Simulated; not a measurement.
**Na: varying the input**

The task: vary one input for Na at random, run each variation, and where one fails, undo its changes one group at a time.

Program: an electronic-structure code. Level of theory: DFT PBE, scalar-relativistic, plane waves, PAW for the reference; the trials change it, as their inputs show. These are calculated values, not measurements.

5 further runs of the same task are left out: 2 that didn't finish, 3 set aside as unsound or not needed.

**1. The system as given**

The structure is monoclinic, space group C2/m (No. 12). The conventional cell has a = 6.393 Å, b = 3.713 Å, c = 9.614 Å, α = 90.00°, β = 103.07°, γ = 90.00°. Around Na (site symmetry 2/m) lie 12 Na at 3.70 to 3.79 Å. Na (site symmetry m) has 12 Na at 3.70 to 3.79 Å as nearest neighbours.

Cell or atoms stand a little off a more symmetric structure (R-3m at a tolerance of 0.3 Å), so results at this geometry aren't those of that ideal crystal.

As a file:

```cif
data_structure
_symmetry_space_group_name_H-M 'C2/m'
_symmetry_Int_Tables_number 12
_cell_length_a 6.3933
_cell_length_b 3.7131
_cell_length_c 9.6140
_cell_angle_alpha 90.000
_cell_angle_beta 103.072
_cell_angle_gamma 90.000
_cell_volume 222.31
loop_
_atom_site_label
_atom_site_type_symbol
_atom_site_symmetry_multiplicity
_atom_site_Wyckoff_symbol
_atom_site_fract_x
_atom_site_fract_y
_atom_site_fract_z
_atom_site_occupancy
Na1 Na 2 a 0.00000 0.00000 0.00000 1
Na2 Na 4 i 0.72242 0.50000 0.66668 1
```

The structure comes from the Materials Project (structure only); it is used as listed.

**2. The reference input**

Input file input.yaml:

```yaml
crystal:
  lattice:
    - [3.1966520447, -1.8565520294, 0.0]
    - [3.1966520447, 1.8565520294, 0.0]
    - [-2.1744518352, 0.0, 9.3648511597]
  atoms:
    - { symbol: Na, position: [0.0, 0.0, 0.0] }
    - { symbol: Na, position: [0.222415, 0.222415, 0.666676] }
    - { symbol: Na, position: [0.777585, 0.777585, 0.333324] }
basis:
  ecutwfc: 420
kpoints:
  mp_grid: { grid: [4, 4, 2] }
hamiltonian:
  xc: pbe
scf:
  occupations: { method: gaussian, width: 0.1 }
output:
  forces: true
  stress: true
  eigenvalues: true
```

It was run beforehand and gave: -1486.3882 eV/atom at zero smearing, pressure 0.07 GPa, largest force 0.002 eV/Å, no gap on the mesh, in 6 SCF cycles and 2.8 s.

The inputs are trials, many of them unsound on purpose. Their numbers show the effect of the settings and aren't properties of the material. Energies are extrapolated to zero smearing. Many trials also carry a cap on SCF cycles, which stays when other changes are undone.

**3. Trial 1**

Input file input.yaml:

```yaml
crystal:
  lattice:
    - [3.1966520447, -1.8565520294, 0.0]
    - [3.1966520447, 1.8565520294, 0.0]
    - [-2.1744518352, 0.0, 9.3648511597]
  atoms:
    - { symbol: Na, position: [0.172, 0.408, 0.722] }
    - { symbol: Na, position: [0.394415, 0.630415, 1.388676] }
    - { symbol: Na, position: [0.949585, 1.185585, 1.055324] }
basis:
  ecutwfc: 420
kpoints:
  mp_grid: { grid: [1, 1, 1] }
hamiltonian:
  xc: revpbe
scf:
  occupations: { method: fermi_dirac, width: "300 K" }
output:
  forces: true
  stress: true
  eigenvalues: true
relax:
  adjacent_minimum: "off"
  f_tol: 0.009
  max_steps: 10
  cell: {}
accuracy: medium
```

Started as:

```bash
dft run input.yaml --threads 1 --pin off --max-ram 1331MiB --backend cpu --events-out ev --progress --plain --runs-dir out
```

The program printed:

```text
Warning: RAYON_NUM_THREADS=1 ignored (pool sized by the plan → 1); use --threads N
The last accepted step is kept in <dir> (removed where the run ends without a failure and the disk answers)
Engine: dft, x86_64-unknown-linux-gnu
Pseudopotentials: kind: paw
Pseudopotential: Na, paw, valence charge 9, recommended cutoff 420 eV (normal), Na.paw
Functional definition: revPBE
  parameter kappa = 1.245
  parameter beta = 0.06672455060314922
  exchange = pbe_x(kappa = kappa, mu = beta*pi^2/3)
  correlation = pbe_c(beta = beta)
Crystal: 3 atoms, lattice volume = 111.156 Å³
Basis set: ecut = 420 eV, 2163 PW (Γ), exchange–correlation on 50×50×144 points (8 copies of the dense FFT grid, shifted against one another)
Bands: 18, of which v1, the nominal top of the filled ones, is band 14 counted from 1 (13 counted from 0)
Symmetry: 4 space group operations
Space group: C2/m (ITA 12), of the structure as read, at distance tolerance 4.8e-5 Å
k-points: 1
Non-local potential: Na, projectors of the file, l = 0: 3, l = 1: 2, l = 2: 1
PAW form: soft (Blöchl's): semilocal exchange-correlation on the pseudo side does not see the compensation charge
PAW frozen core: Na, regenerated for the run's functional, and the local potential with it (the file was generated under x = pbe(κ = 0.804, μ = 0.2195149727645171), c = pbe(β = 0.06672455060314922))
PAW one-centre angular grid: Na, 110 points (default); XC on 64 Gauss nodes
Initial density: superposition of atomic densities (neutral atoms: chi_scale 0, normalization atom), corrected by the library's trained network
Initial wavefunctions: pseudopotential atomic-orbital guess
Functional: x = revpbe(κ = 1.245, μ = 0.2195149727645171), c = pbe(β = 0.06672455060314922)
SCF iter   1: F=—  HF=-4469.253846 eV  |F-HF|=—  |Δ(HF+E_count)|=         —  Δρ=2.50e-3  dr2=3.62e-3  ethr=1.77e-3  ⟨swp⟩=6.0  Hψ=84  notcnv=0
preconditioner: auto → Resta (q_TF=auto, 2.155 Å⁻¹)  ε∞=2.0  [insulator: Δε(μ)=1.740 eV  Ē_g=6.134 eV  σ=0.026 eV  W_gap=0.75  n_scr=22 (ndim 8)  ℏωp=6.1 eV  f_vac=0.000  D(μ)=29.01/eV (n_scr^D=596)  ε∞_Penn≈2.0]
SCF iter   2: F=—  HF=-4469.250859 eV  |F-HF|=—  |Δ(HF+E_count)|=   2.99e-3  Δρ=4.30e-4  dr2=2.11e-4  ethr=1.34e-5  ⟨swp⟩=2.0  Hψ=44  notcnv=0
SCF iter   3: F=—  HF=-4469.250898 eV  |F-HF|=—  |Δ(HF+E_count)|=   3.92e-5  Δρ=2.14e-4  dr2=6.39e-5  ethr=7.82e-7  ⟨swp⟩=2.0  Hψ=19  notcnv=0
SCF iter   4: F=—  HF=-4469.250922 eV  |F-HF|=—  |Δ(HF+E_count)|=   2.36e-5  Δρ=2.06e-4  dr2=2.69e-4  ethr=2.37e-7  ⟨swp⟩=2.0  Hψ=21  notcnv=0
SCF iter   5: F=—  HF=-4469.250906 eV  |F-HF|=—  |Δ(HF+E_count)|=   1.57e-5  Δρ=2.63e-5  dr2=1.38e-6  ethr=2.37e-7  ⟨swp⟩=1.0  Hψ=18  notcnv=0
SCF iter   6: F=—  HF=-4469.250906 eV  |F-HF|=—  |Δ(HF+E_count)|=   1.82e-7  Δρ=7.50e-6  dr2=1.78e-7  ethr=5.11e-9  ⟨swp⟩=3.0  Hψ=34  notcnv=0
SCF iter   7: F=-4469.250906 eV  HF=-4469.250906 eV  |F-HF|=6.43e-10  |Δ(HF+E_count)|=   2.40e-8  Δρ=2.03e-6  dr2=1.75e-9  ethr=3.70e-10  ⟨swp⟩=3.0  Hψ=52  notcnv=0
SCF 1 converged in 7 iterations: F = -4469.250906 eV  dr2 = 1.75e-9
relax step   1: F+E_penalty+E_count = -4469.25090614 eV  Δ(F+E_penalty+E_count) = +0.000e0 eV  max|allowed force component| = 1.708e-3 eV/Å  Δτ_max = 0.0000 Å  P = -2.816 GPa  Ω = 111.156 Å³  (7 SCF iters, dr2 threshold 1.00e-7 eV, accepted)
Crystal: 3 atoms, lattice volume = 102.623 Å³
Basis set: ecut = 420 eV, 1975 PW (Γ), exchange–correlation on 50×50×144 points (8 copies of the dense FFT grid, shifted against one another)
Initial density: handed on by an earlier stage of this run
Initial wavefunctions: those handed on with the density
iter 1 solved again at ethr=8.47e-7 eV; its pass at ethr=3.10e-3 eV (dr2=2.29e-4 eV) is discarded
SCF iter   1: F=—  HF=-4469.452092 eV  |F-HF|=—  |Δ(HF+E_count)|=         —  Δρ=4.29e-4  dr2=2.13e-4  ethr=8.47e-7  ⟨swp⟩=2.0  Hψ=142  notcnv=0
preconditioner: auto → Resta (q_TF=auto, 2.184 Å⁻¹)  ε∞=2.1  [insulator: Δε(μ)=1.727 eV  Ē_g=6.135 eV  σ=0.026 eV  W_gap=0.75  n_scr=18 (ndim 8)  ℏωp=6.3 eV  f_vac=0.000  D(μ)=29.01/eV (n_scr^D=614)  ε∞_Penn≈2.1]
SCF iter   2: F=—  HF=-4469.452122 eV  |F-HF|=—  |Δ(HF+E_count)|=   2.98e-5  Δρ=2.28e-4  dr2=8.61e-5  ethr=7.87e-7  ⟨swp⟩=1.0  Hψ=18  notcnv=0
SCF iter   3: F=—  HF=-4469.452153 eV  |F-HF|=—  |Δ(HF+E_count)|=   3.09e-5  Δρ=9.56e-5  dr2=1.35e-5  ethr=3.19e-7  ⟨swp⟩=2.0  Hψ=30  notcnv=0
SCF iter   4: F=—  HF=-4469.452153 eV  |F-HF|=—  |Δ(HF+E_count)|=   5.17e-7  Δρ=7.76e-5  dr2=3.40e-5  ethr=5.00e-8  ⟨swp⟩=2.0  Hψ=30  notcnv=0
SCF iter   5: F=—  HF=-4469.452151 eV  |F-HF|=—  |Δ(HF+E_count)|=   1.91e-6  Δρ=1.72e-5  dr2=7.26e-7  ethr=5.00e-8  ⟨swp⟩=1.0  Hψ=18  notcnv=0
SCF iter   6: F=-4469.452151 eV  HF=-4469.452151 eV  |F-HF|=4.48e-9  |Δ(HF+E_count)|=   1.06e-8  Δρ=3.47e-6  dr2=9.82e-9  ethr=1.11e-9  ⟨swp⟩=5.0  Hψ=63  notcnv=0
SCF 2 converged in 6 iterations: F = -4469.452151 eV  dr2 = 9.82e-9
relax step   2: F+E_penalty+E_count = -4469.45215131 eV  Δ(F+E_penalty+E_count) = -2.012e-1 eV  max|allowed force component| = 1.187e-3 eV/Å  Δτ_max = 0.0010 Å  P = -2.283 GPa  Ω = 102.623 Å³  energy of the carried Pulay correction = +2.811e-4 eV  (6 SCF iters, dr2 threshold 3.00e-7 eV, accepted)
Crystal: 3 atoms, lattice volume = 91.991 Å³
Basis set: ecut = 420 eV, 1809 PW (Γ), exchange–correlation on 50×50×144 points (8 copies of the dense FFT grid, shifted against one another)
iter 1 solved again at ethr=1.86e-6 eV; its pass at ethr=3.10e-3 eV (dr2=5.02e-4 eV) is discarded
SCF iter   1: F=—  HF=-4469.597414 eV  |F-HF|=—  |Δ(HF+E_count)|=         —  Δρ=7.32e-4  dr2=4.93e-4  ethr=1.86e-6  ⟨swp⟩=2.0  Hψ=143  notcnv=0
preconditioner: auto → Resta (q_TF=auto, 2.224 Å⁻¹)  ε∞=2.2  [insulator: Δε(μ)=1.754 eV  Ē_g=6.224 eV  σ=0.026 eV  W_gap=0.75  n_scr=18 (ndim 8)  ℏωp=6.7 eV  f_vac=0.000  D(μ)=29.01/eV (n_scr^D=640)  ε∞_Penn≈2.2]
SCF iter   2: F=—  HF=-4469.597454 eV  |F-HF|=—  |Δ(HF+E_count)|=   4.05e-5  Δρ=3.82e-4  dr2=1.99e-4  ethr=1.83e-6  ⟨swp⟩=1.0  Hψ=18  notcnv=0
SCF iter   3: F=—  HF=-4469.597506 eV  |F-HF|=—  |Δ(HF+E_count)|=   5.17e-5  Δρ=2.59e-4  dr2=2.64e-4  ethr=7.37e-7  ⟨swp⟩=2.0  Hψ=28  notcnv=0
SCF iter   4: F=—  HF=-4469.597506 eV  |F-HF|=—  |Δ(HF+E_count)|=   1.06e-7  Δρ=2.39e-4  dr2=2.69e-4  ethr=7.37e-7  ⟨swp⟩=1.0  Hψ=18  notcnv=0
SCF iter   5: F=—  HF=-4469.597494 eV  |F-HF|=—  |Δ(HF+E_count)|=   1.22e-5  Δρ=9.90e-5  dr2=4.65e-5  ethr=7.37e-7  ⟨swp⟩=1.0  Hψ=18  notcnv=0
SCF iter   6: F=—  HF=-4469.597491 eV  |F-HF|=—  |Δ(HF+E_count)|=   2.34e-6  Δρ=2.13e-5  dr2=2.20e-6  ethr=1.72e-7  ⟨swp⟩=1.0  Hψ=18  notcnv=0
SCF iter   7: F=-4469.597491 eV  HF=-4469.597491 eV  |F-HF|=1.33e-8  |Δ(HF+E_count)|=   1.08e-7  Δρ=2.18e-6  dr2=2.39e-8  ethr=1.11e-9  ⟨swp⟩=3.0  Hψ=62  notcnv=0
SCF 3 converged in 7 iterations: F = -4469.597491 eV  dr2 = 2.39e-8
relax step   3: F+E_penalty+E_count = -4469.59749136 eV  Δ(F+E_penalty+E_count) = -1.453e-1 eV  max|allowed force component| = 6.110e-4 eV/Å  Δτ_max = 0.0006 Å  P = -1.024 GPa  Ω = 91.991 Å³  energy of the carried Pulay correction = +6.817e-4 eV  (7 SCF iters, dr2 threshold 3.00e-7 eV, accepted)
[... 11 lines left out ...]
relax step   4: F+E_penalty+E_count = -4469.61485485 eV  Δ(F+E_penalty+E_count) = -1.736e-2 eV  max|allowed force component| = 1.665e-4 eV/Å  Δτ_max = 0.0009 Å  P = +0.381 GPa  Ω = 84.810 Å³  energy of the carried Pulay correction = +9.877e-4 eV  (6 SCF iters, dr2 threshold 3.00e-7 eV, accepted)
[... 12 lines left out ...]
relax step   5: F+E_penalty+E_count = -4469.61803234 eV  Δ(F+E_penalty+E_count) = -3.177e-3 eV  max|allowed force component| = 2.776e-4 eV/Å  Δτ_max = 0.0005 Å  P = +0.027 GPa  Ω = 86.176 Å³  energy of the carried Pulay correction = +9.325e-4 eV  (6 SCF iters, dr2 threshold 3.00e-7 eV, accepted)
[... 12 lines left out ...]
relax step   6: F+E_penalty+E_count = -4469.61805342 eV  Δ(F+E_penalty+E_count) = -2.108e-5 eV  max|allowed force component| = 1.366e-4 eV/Å  Δτ_max = 0.0014 Å  P = +0.001 GPa  Ω = 86.278 Å³  energy of the carried Pulay correction = +9.285e-4 eV  (6 SCF iters, dr2 threshold 6.61e-9 eV, accepted)
Basis set: ecut = 420 eV, 1723 PW (Γ), exchange–correlation on 48×48×128 points (8 copies of the dense FFT grid, shifted against one another)
Initial wavefunctions: pseudopotential atomic-orbital guess (no wavefunctions were taken with the density)
iter 1 solved again at ethr=6.13e-8 eV; its pass at ethr=3.10e-3 eV (dr2=1.66e-5 eV) is discarded
SCF iter   1: F=—  HF=-4469.617145 eV  |F-HF|=—  |Δ(HF+E_count)|=         —  Δρ=1.40e-4  dr2=2.07e-6  ethr=6.13e-8  ⟨swp⟩=4.0  Hψ=146  notcnv=0
SCF iter   2: F=—  HF=-4469.617174 eV  |F-HF|=—  |Δ(HF+E_count)|=   2.86e-5  Δρ=6.45e-5  dr2=5.27e-7  ethr=7.67e-9  ⟨swp⟩=2.0  Hψ=27  notcnv=0
SCF iter   3: F=—  HF=-4469.617176 eV  |F-HF|=—  |Δ(HF+E_count)|=   2.25e-6  Δρ=4.69e-5  dr2=9.08e-6  ethr=1.95e-9  ⟨swp⟩=2.0  Hψ=33  notcnv=0  recentre
SCF iter   4: F=—  HF=-4469.617176 eV  |F-HF|=—  |Δ(HF+E_count)|=   4.50e-7  Δρ=1.88e-5  dr2=3.19e-7  ethr=1.95e-9  ⟨swp⟩=1.0  Hψ=18  notcnv=0
SCF iter   5: F=—  HF=-4469.617176 eV  |F-HF|=—  |Δ(HF+E_count)|=   1.35e-7  Δρ=6.60e-7  dr2=5.49e-10  ethr=1.18e-9  ⟨swp⟩=1.0  Hψ=18  notcnv=0
SCF iter   6: F=—  HF=-4469.617176 eV  |F-HF|=—  |Δ(HF+E_count)|=  3.81e-10  Δρ=1.98e-7  dr2=3.84e-11  ethr=2.03e-12  ⟨swp⟩=2.0  Hψ=29  notcnv=0
SCF iter   7: F=-4469.617176 eV  HF=-4469.617176 eV  |F-HF|=1.82e-12  |Δ(HF+E_count)|=  8.19e-12  Δρ=3.75e-8  dr2=1.51e-12  ethr=1.00e-12  ⟨swp⟩=5.0  Hψ=68  notcnv=0
SCF 7 converged in 7 iterations: F = -4469.617176 eV  dr2 = 1.51e-12
relax step   7: F+E_penalty+E_count = -4469.61717583 eV  Δ(F+E_penalty+E_count) = +8.776e-4 eV  max|allowed force component| = 1.072e-4 eV/Å  Δτ_max = 0.0000 Å  P = +0.000 GPa  Ω = 86.278 Å³  stress off target by 5.26e-3 GPa  SCF on the basis re-selected at this cell (its energy is not comparable with the rows above)  (7 SCF iters)
basis re-selected at this cell: Δ(F+E_penalty+E_count) = +8.776e-4 eV, ΔP = -0.001 GPa vs the last step (what re-selecting the basis moved, of the pressure what is left beyond the Pulay correction that the steps carried, after the strain that the cell walked since its last selection, with what the two solves' SCF thresholds leave and, on support functions, any second-order correction that the steps lacked; it is no measure of the basis error at this ecutwfc). The dense FFT grid was sized anew with the basis: this SCF ran on 24×24×64 points, the steps before it on 25×25×72, so part of this shift can come from that change (see relax.cell in the input reference). This SCF's stress stands 5.26e-3 GPa from its target on what of the cell is left free (relax.cell.stress_tol is 5.00e-2 GPa) and its largest allowed force component is 1.07e-4 eV/Å (relax.f_tol is 9.00e-3 eV/Å): within both
SCF converged after 7 iterations
Free energy (F): -4469.617176 eV
Harris-Foulkes:  -4469.617176 eV  (|F-HF|=1.82e-12)
Internal energy: -4469.559026 eV  (E = F + TS)
E sigma→0 (E₀):  -4469.588101 eV
Entropy (-TS):   -0.058150 eV (-19.383 meV/atom)
Fermi energy:    1.065275 eV
--- Per-component energies (eV) ---
  E_band       = -687.569633
  E_kinetic    = 359.041978
  E_local      = -4111.113834  (includes V_loc(G=0)·N_el)
  E_nonlocal   = 345.521257
  E_hartree    = 1493.446137
  E_xc         = -117.177357
  E_vxc        = -149.784196  (∫ρ·V_xc dr)
  E_paw        = -794.523165  (= ΣΔE_a)
  E_vpaw       = -118.126989  (= ΣTr[D̂ρ^β])
  E_aug_tail   = -0.000127  (compensation charges beyond the density's cutoff)
  E_ewald      = -1644.699807
  E_core_change = -0.054109  (= ΣΔE_core)
  E_smearing   = -0.058150  (= −TS)
  E_closure    = -0.000000  (closes the sum)
  Σ components = -4469.617176   (vs F -4469.617176, Δ=0.00e0)
--- Forces (eV/Å), atoms counted from 1 ---
  atom   1  Na     0.00000000     0.00000000    -0.00000000
  atom   2  Na    -0.00010390     0.00000000     0.00010719
  atom   3  Na     0.00010390    -0.00000000    -0.00010719
  max |Σ_I F_I| component: 1.36e-20 eV/Å
--- Stress (GPa, compression-positive) ---
        0.002574       0.000000       0.003446
        0.000000      -0.001956      -0.000000
        0.003446      -0.000000       0.000847
  P = ⅓ Tr σ = 0.0005 GPa (0.005 kbar)
--- Band table (eV) ---
  k-point 0: bands = ["-49.8062", "-49.8039", "-49.8039", "-21.6160", "-21.6159", "-21.5716", "-21.5669", "-21.5669", "-21.5668", "-21.5668", "-21.5632", "-21.5631", "-0.7204", "1.0937", "1.0937", "6.2775", "6.2778", "13.7245"]
--- Relaxed structure (6 steps of the walk, 6 accepted, 1 SCFs on fresh bases) ---
  F+E_penalty+E_count = -4469.61717583 eV   max|allowed force component| = 1.072e-4 eV/Å   (the final SCF, on the basis selected at the relaxed cell)
  cell:  # Å, volume = 86.2784 Å³
    - [2.8496367079268903, -1.645957976623251, 0.0038881343404004866]
    - [2.8496367079268903, 1.645957976623251, 0.003888134340400472]
    - [-1.9270117246671583, -3.7770382308846e-17, 9.194748480008242]
  atoms:
    - { symbol: Na, position: [0.17200000000000001, 0.4079999999999999, 0.7219999999999999] }
    - { symbol: Na, position: [0.39450589628881305, 0.6305058962888129, 1.3886580205522812] }
    - { symbol: Na, position: [0.9494941037111869, 1.185494103711187, 1.0553419794477181] }
```

Wall time 7.7 s (1 thread of an x86-64 CPU, shared host); peak memory 0.31 GiB.

Step by step:

```
step  energy from step 1 (eV/cell)  largest force component (eV/Å)  pressure (GPa)  volume (Å³)
   1                        0.0000                          0.0017           -2.82       111.16
   2                       -0.2012                          0.0012           -2.28       102.62
   3                       -0.3466                          0.0006           -1.02        91.99
   4                       -0.3639                          0.0002            0.38        84.81
   5                       -0.3671                          0.0003            0.03        86.18
   6                       -0.3671                          0.0001            0.00        86.28
   7                       -0.3663                          0.0001            0.00        86.28
```

Step 1 is the start. Step 7 repeats the geometry before it on a plane-wave basis chosen anew for that cell, so its energy need not be comparable with the rows above.

Lengths and angles in the start's conventional setting:

|  | before | after | change |
| --- | --- | --- | --- |
| a (Å) | 6.393 | 5.699 | -10.9 % |
| b (Å) | 3.713 | 3.292 | -11.3 % |
| c (Å) | 9.614 | 9.395 | -2.3 % |
| β (°) | 103.07 | 101.76 | -1.3 % |
| volume (Å³/atom) | 37.05 | 28.76 | -22.4 % |
| shortest distance (Å) | 3.697 | 3.291 | -11.0 % |
| space group (0.01 Å) | C2/m | C2/m | same |

The run keeps the 4 symmetry operations of the start, so it could not have lowered the symmetry.

The relaxation ends after 7 steps and 45 SCF iterations, 122 meV per atom under its start, at 28.76 Å³/atom: pressure 0.00 GPa, no gap on the mesh.

**4. Trial 2**

Input file input.yaml:

```yaml
crystal:
  lattice:
    - [3.1966520447, -1.8565520294, 0.0]
    - [3.1966520447, 1.8565520294, 0.0]
    - [-2.1744518352, 0.0, 9.3648511597]
  atoms:
    - { symbol: Na, position: [0.022, 0.439, 0.617] }
    - { symbol: Na, position: [0.244415, 0.661415, 1.283676] }
    - { symbol: Na, position: [0.799585, 1.216585, 0.950324] }
basis:
  ecutwfc: 420
kpoints:
  mp_grid: { grid: [2, 2, 1] }
hamiltonian:
  xc: pbe
scf:
  occupations: { method: explicit }
  n_extra_bands: 5
  eigensolver: { mixed_precision: false }
  convergence: { dr2_threshold: "1e-13 eV" }
  max_iter: 82
output:
  forces: true
  stress: true
  eigenvalues: true
```

Started as:

```bash
dft run input.yaml --threads 1 --pin off --max-ram 1331MiB --backend cpu --events-out ev --progress --plain --runs-dir out
```

The program printed:

```text
Error: invalid value for `scf.occupations.values`: required for method: explicit
```

It took 0.03 s on 1 thread, shared host; peak memory 0.05 GiB.

The program refuses the input.

**5. Trial 2, with the occupations set back**

Changes to input.yaml since step 4:

```diff
@@ -16,3 +16,3 @@
 scf:
-  occupations: { method: explicit }
+  occupations: { method: gaussian, width: 0.1 }
   n_extra_bands: 5
```

Started as:

```bash
dft run input.yaml --threads 1 --pin off --max-ram 1331MiB --backend cpu --events-out ev --progress --plain --runs-dir out
```

The program printed (excerpt; [...] marks lines left out):

```text
[...]
SCF converged after 12 iterations
Free energy (F): -4458.012567 eV
[...]
E sigma→0 (E₀):  -4457.990714 eV
Entropy (-TS):   -0.043706 eV (-14.569 meV/atom)
Fermi energy:    2.205133 eV
[...]
--- Forces (eV/Å), atoms counted from 1 ---
  atom   1  Na     0.00000000     0.00000000     0.00000000
  atom   2  Na    -0.00830860     0.00000000    -0.00356813
  atom   3  Na     0.00830860    -0.00000000     0.00356813
[...]
--- Stress (GPa, compression-positive) ---
       -1.075297      -0.000000       1.049252
       -0.000000       4.485405       0.000000
        1.049252       0.000000      -0.651934
  P = ⅓ Tr σ = 0.9194 GPa (9.194 kbar)
--- Band table (eV) ---
  k-point 0: bands = ["-51.2888", "-51.2762", "-51.2755", "-23.2231", "-23.2116", "-23.2028", "-23.1913", "-23.1832", "-23.1804", "-23.1765", "-23.1744", "-23.1719", "-1.5371", "0.2050", "0.2071", "5.2128", "5.2139", "12.1339", "12.2068"]
[...]
```

Wall time 2 s (1 thread of an x86-64 CPU, shared host); peak memory 0.3 GiB.

The run converges in 12 SCF iterations on 3 irreducible k-points: energy 391 meV per atom above the reference, pressure 0.92 GPa, largest force 0.009 eV/Å, no gap on the mesh.

**6. Trial 3**

Changes to input.yaml since step 2:

```diff
@@ -12,3 +12,3 @@
 kpoints:
-  mp_grid: { grid: [4, 4, 2] }
+  mp_grid: { grid: [2, 2, 1], shift: [0.25, 0.25, 0.25] }
 hamiltonian:
```

Started as:

```bash
dft run input.yaml --threads 1 --pin off --max-ram 1331MiB --backend cpu --events-out ev --progress --plain --runs-dir out
```

The program printed (excerpt; [...] marks lines left out):

```text
[...]
SCF converged after 6 iterations
Free energy (F): -4458.783869 eV
[...]
E sigma→0 (E₀):  -4458.783800 eV
Entropy (-TS):   -0.000140 eV (-0.047 meV/atom)
Fermi energy:    1.980779 eV
[...]
--- Forces (eV/Å), atoms counted from 1 ---
  atom   1  Na     0.00000000     0.00000000     0.00000000
  atom   2  Na     0.00217561     0.00000000    -0.00038310
  atom   3  Na    -0.00217561    -0.00000000     0.00038310
[...]
--- Stress (GPa, compression-positive) ---
       -0.858132      -0.000000       0.573568
       -0.000000       2.114572       0.000000
        0.573568       0.000000      -0.154130
  P = ⅓ Tr σ = 0.3674 GPa (3.674 kbar)
--- Band table (eV) ---
  k-point 0: bands = ["-51.2560", "-51.2555", "-51.2547", "-23.1881", "-23.1749", "-23.1720", "-23.1689", "-23.1669", "-23.1644", "-23.1624", "-23.1614", "-23.1606", "-1.1012", "-0.5246", "1.7501", "3.4403", "7.7070", "9.5358"]
[...]
```

Wall time 1.4 s (1 thread of an x86-64 CPU, shared host); peak memory 0.3 GiB.

The run converges in 6 SCF iterations on 3 irreducible k-points: energy 127 meV per atom above the reference, pressure 0.37 GPa, largest force 0.002 eV/Å, no gap on the mesh.

(Part 1 of 2 ends here.)
